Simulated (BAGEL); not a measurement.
# HF/6-31G(d) (density fitting with cc-pvqz-jkfit, spherical functions) run of C3H7Br (2-bromopropane)

Aim: the energy change on altering one bond length of C3H7Br (2-bromopropane) at HF/6-31G* (density fitting with cc-pvqz-jkfit, spherical functions), from 2 runs. 

The calculation is run with BAGEL 1.2.2.

5 further runs of the same task are left out: 4 that didn't finish, 1 set aside as unsound or not needed.

**What was measured.**

From NIST CCCBDB, for the gas: dipole moment 2.21 D.

How close the calculation comes is told below.

### 1 Starting point

The species is C3H7Br (11 atoms), meant as a singlet with charge 0. As SMILES, `CC(C)Br`. The coordinates come from a PBE0-D4/def2-TZVP relaxation.

Bond lengths: C1–C2 1.509 Å, C2–C3 1.509 Å, C2–Br4 1.970 Å, C1–H5 1.090 Å, C1–H6 1.092 Å, C1–H7 1.095 Å, C2–H8 1.090 Å, C3–H9 1.095 Å, C3–H10 1.092 Å, C3–H11 1.090 Å. Some angles: C1–C2–C3 113.6°, C1–C2–Br4 109.2°, C3–C2–Br4 109.2°, C1–C2–H8 110.7°, C3–C2–H8 110.7°, Br4–C2–H8 103.0°, C2–C1–H5 111.6°, C2–C1–H6 110.8°, C2–C1–H7 109.2°, C2–C3–H9 109.2°.

### 2 A single-point energy at HF/6-31G(d) (density fitting with cc-pvqz-jkfit, spherical functions)

The input, job.json:

```json
{ "bagel": [

{
  "title": "molecule",
  "basis": "6-31gs.json",
  "df_basis": "cc-pvqz-jkfit",
  "angstrom": true,
  "geometry": [
    { "atom": "C", "xyz": [   -0.467880,    0.968440,   -0.720130 ] },
    { "atom": "C", "xyz": [    0.001430,   -0.419450,   -0.358960 ] },
    { "atom": "C", "xyz": [    0.637500,   -0.505550,    1.006670 ] },
    { "atom": "Br", "xyz": [   -1.526120,   -1.660140,   -0.440150 ] },
    { "atom": "H", "xyz": [   -0.926490,    0.992780,   -1.708770 ] },
    { "atom": "H", "xyz": [   -1.195250,    1.334270,    0.007460 ] },
    { "atom": "H", "xyz": [    0.388680,    1.650380,   -0.719880 ] },
    { "atom": "H", "xyz": [    0.674760,   -0.809050,   -1.122540 ] },
    { "atom": "H", "xyz": [    1.514080,    0.149720,    1.038330 ] },
    { "atom": "H", "xyz": [   -0.059800,   -0.179980,    1.781310 ] },
    { "atom": "H", "xyz": [    0.959110,   -1.521410,    1.236650 ] }
  ]
},
{ "title": "hf" },
{ "title": "print", "file": "orbitals.molden", "orbitals": true }

]}
```

The basis set 6-31G* is read from a file made from the Basis Set Exchange's data (not shown).

Run with:

```bash
$ BAGEL_NUM_THREADS=1 BAGEL job.json > job.out
```

Log:

```text
* using 1 threads per process

  ===============================================================
  ===============================================================

  *** Geometry ***

  { "atom" : "C", "xyz" : [     -0.884165,      1.830086,     -1.360848 ] },
  { "atom" : "C", "xyz" : [      0.002702,     -0.792646,     -0.678336 ] },
  { "atom" : "C", "xyz" : [      1.204700,     -0.955351,      1.902331 ] },
  { "atom" : "Br", "xyz" : [     -2.883949,     -3.137210,     -0.831763 ] },
  { "atom" : "H", "xyz" : [     -1.750812,      1.876082,     -3.229107 ] },
  { "atom" : "H", "xyz" : [     -2.258695,      2.521405,      0.014097 ] },
  { "atom" : "H", "xyz" : [      0.734499,      3.118766,     -1.360376 ] },
  { "atom" : "H", "xyz" : [      1.275112,     -1.528883,     -2.121293 ] },
  { "atom" : "H", "xyz" : [      2.861197,      0.282930,      1.962159 ] },
  { "atom" : "H", "xyz" : [     -0.113006,     -0.340113,      3.366188 ] },
  { "atom" : "H", "xyz" : [      1.812455,     -2.875048,      2.336930 ] },

  Number of auxiliary basis functions:      893

  Since a DF basis is specified, we compute 2- and 3-index integrals:
    o Being stored without compression. Storage requirement is 0.055 GB

  Number of basis functions:       88
  Number of electrons      :       60

    * METHOD: MOLECULE                             1.67

  *** RHF ***

  === Nuclear Repulsion ===
   251.9552152964

      * DIIS with orbital gradients will be used.

  === RHF iteration (6-31gs.json) ===
      0      -2689.69551323          0.01136085           0.35
      1      -2689.77865847          0.00350601           0.34
      2      -2689.78631118          0.00118748           0.34
      3      -2689.78722206          0.00012718           0.34
      4      -2689.78724066          0.00004239           0.34
      5      -2689.78724354          0.00001253           0.34
      6      -2689.78724379          0.00000517           0.34
      7      -2689.78724383          0.00000165           0.34
      8      -2689.78724383          0.00000043           0.34
      9      -2689.78724383          0.00000011           0.34
     10      -2689.78724383          0.00000003           0.34
     11      -2689.78724383          0.00000001           0.34
     12      -2689.78724383          0.00000000           0.34
    * SCF iteration converged.

    * Permanent dipole moment:
           (   -0.770291,    -0.670418,    -0.079168) a.u.

    * METHOD: HF                                   5.04

    * METHOD: PRINT                                0.03

  ===============================================================
```

Run time: 6.9 s. Hardware: 1 thread of Arm Neoverse N1, shared host; peak memory 0.22 GiB.

### 3 The distorted shape, same level

The input, input.json:

```json
{ "bagel": [

{
  "title": "molecule",
  "basis": "6-31gs.json",
  "df_basis": "cc-pvqz-jkfit",
  "angstrom": "true",
  "geometry": [
    { "atom": "C", "xyz": [      -1.031054,       2.633914,      -1.153536 ] },
    { "atom": "C", "xyz": [       0.001430,      -0.419450,      -0.358960 ] },
    { "atom": "C", "xyz": [       0.637500,      -0.505550,       1.006670 ] },
    { "atom": "Br", "xyz": [      -1.526120,      -1.660140,      -0.440150 ] },
    { "atom": "H", "xyz": [      -1.489664,       2.658254,      -2.142176 ] },
    { "atom": "H", "xyz": [      -1.758424,       2.999744,      -0.425946 ] },
    { "atom": "H", "xyz": [      -0.174494,       3.315854,      -1.153286 ] },
    { "atom": "H", "xyz": [       0.674760,      -0.809050,      -1.122540 ] },
    { "atom": "H", "xyz": [       1.514080,       0.149720,       1.038330 ] },
    { "atom": "H", "xyz": [      -0.059800,      -0.179980,       1.781310 ] },
    { "atom": "H", "xyz": [       0.959110,      -1.521410,       1.236650 ] }
  ]
},

{
  "title": "hf"
},

{
  "title": "print",
  "file": "orbitals.molden",
  "orbitals": "true"
}

]}
```

The basis set 6-31G* is read from a file made from the Basis Set Exchange's data (not shown).

Run with:

```bash
$ BAGEL_NUM_THREADS=1 BAGEL input.json > input.out
```

Log:

```text
* using 1 threads per process

  ===============================================================
  ===============================================================

  *** Geometry ***

  { "atom" : "C", "xyz" : [     -1.948410,      4.977376,     -2.179867 ] },
  { "atom" : "C", "xyz" : [      0.002702,     -0.792646,     -0.678336 ] },
  { "atom" : "C", "xyz" : [      1.204700,     -0.955351,      1.902331 ] },
  { "atom" : "Br", "xyz" : [     -2.883949,     -3.137210,     -0.831763 ] },
  { "atom" : "H", "xyz" : [     -2.815057,      5.023372,     -4.048126 ] },
  { "atom" : "H", "xyz" : [     -3.322940,      5.668695,     -0.804921 ] },
  { "atom" : "H", "xyz" : [     -0.329746,      6.266056,     -2.179395 ] },
  { "atom" : "H", "xyz" : [      1.275112,     -1.528883,     -2.121293 ] },
  { "atom" : "H", "xyz" : [      2.861197,      0.282930,      1.962159 ] },
  { "atom" : "H", "xyz" : [     -0.113006,     -0.340113,      3.366188 ] },
  { "atom" : "H", "xyz" : [      1.812455,     -2.875048,      2.336930 ] },

  Number of auxiliary basis functions:      893

  Since a DF basis is specified, we compute 2- and 3-index integrals:
    o Being stored without compression. Storage requirement is 0.055 GB

  Number of basis functions:       88
  Number of electrons      :       60

    * METHOD: MOLECULE                             1.67

  *** RHF ***

  === Nuclear Repulsion ===
   217.3843049787

      * DIIS with orbital gradients will be used.

  === RHF iteration (6-31gs.json) ===
      0      -2689.32627520          0.01467147           0.35
      1      -2689.30964274          0.01731253           0.34
      2      -2689.52444895          0.00247539           0.34
      3      -2689.53082871          0.00105397           0.34
      4      -2689.53192908          0.00032002           0.34
      5      -2689.53205617          0.00014084           0.34
      6      -2689.53207362          0.00006160           0.34
      7      -2689.53207760          0.00000885           0.34
      8      -2689.53207774          0.00000642           0.34
      9      -2689.53207780          0.00000117           0.34
     10      -2689.53207780          0.00000050           0.34
     11      -2689.53207780          0.00000018           0.34
     12      -2689.53207780          0.00000006           0.34
     13      -2689.53207780          0.00000002           0.34
     14      -2689.53207780          0.00000001           0.34
    * SCF iteration converged.

    * Permanent dipole moment:
           (   -0.591253,    -0.846309,    -0.068608) a.u.

    * METHOD: HF                                   5.72

    * METHOD: PRINT                                0.03

  ===============================================================
```

It took 7.8 s on 1 thread of Arm Neoverse N1, shared host; peak memory 0.22 GiB.

### 4 Outcome

At HF/6-31G* (density fitting with cc-pvqz-jkfit, spherical functions):

| quantity | value |
| --- | --- |
| first shape: total energy | -2689.78724 Eh |
| first shape: dipole moment | 2.60 D |
| first shape: HOMO energy | -10.69 eV |
| first shape: LUMO energy | 4.23 eV |
| first shape: HOMO–LUMO gap | 14.92 eV |
| distorted shape: total energy | -2689.53208 Eh |
| distorted shape: dipole moment | 2.63 D |
| distorted shape: HOMO energy | -7.23 eV |
| distorted shape: LUMO energy | -0.54 eV |
| distorted shape: HOMO–LUMO gap | 6.69 eV |
| energy change with the C1–C2 bond stretched from 1.509 to 3.320 Å | 6.943 eV |

One bond (distorted shape) is far stretched, which a spin-restricted single reference describes badly; a broken-symmetry solution may lie lower. With the C1–C2 bond stretched from 1.509 to 3.320 Å the energy rises by 6.94 eV (160 kcal/mol). The first shape isn't relaxed at this level, so the change isn't measured from a minimum. A restricted reference can't describe the breaking bond well at this length. Experiment gives 2.21 D for the dipole moment (NIST CCCBDB), so the computed value is 0.39 D (18 %) too high.
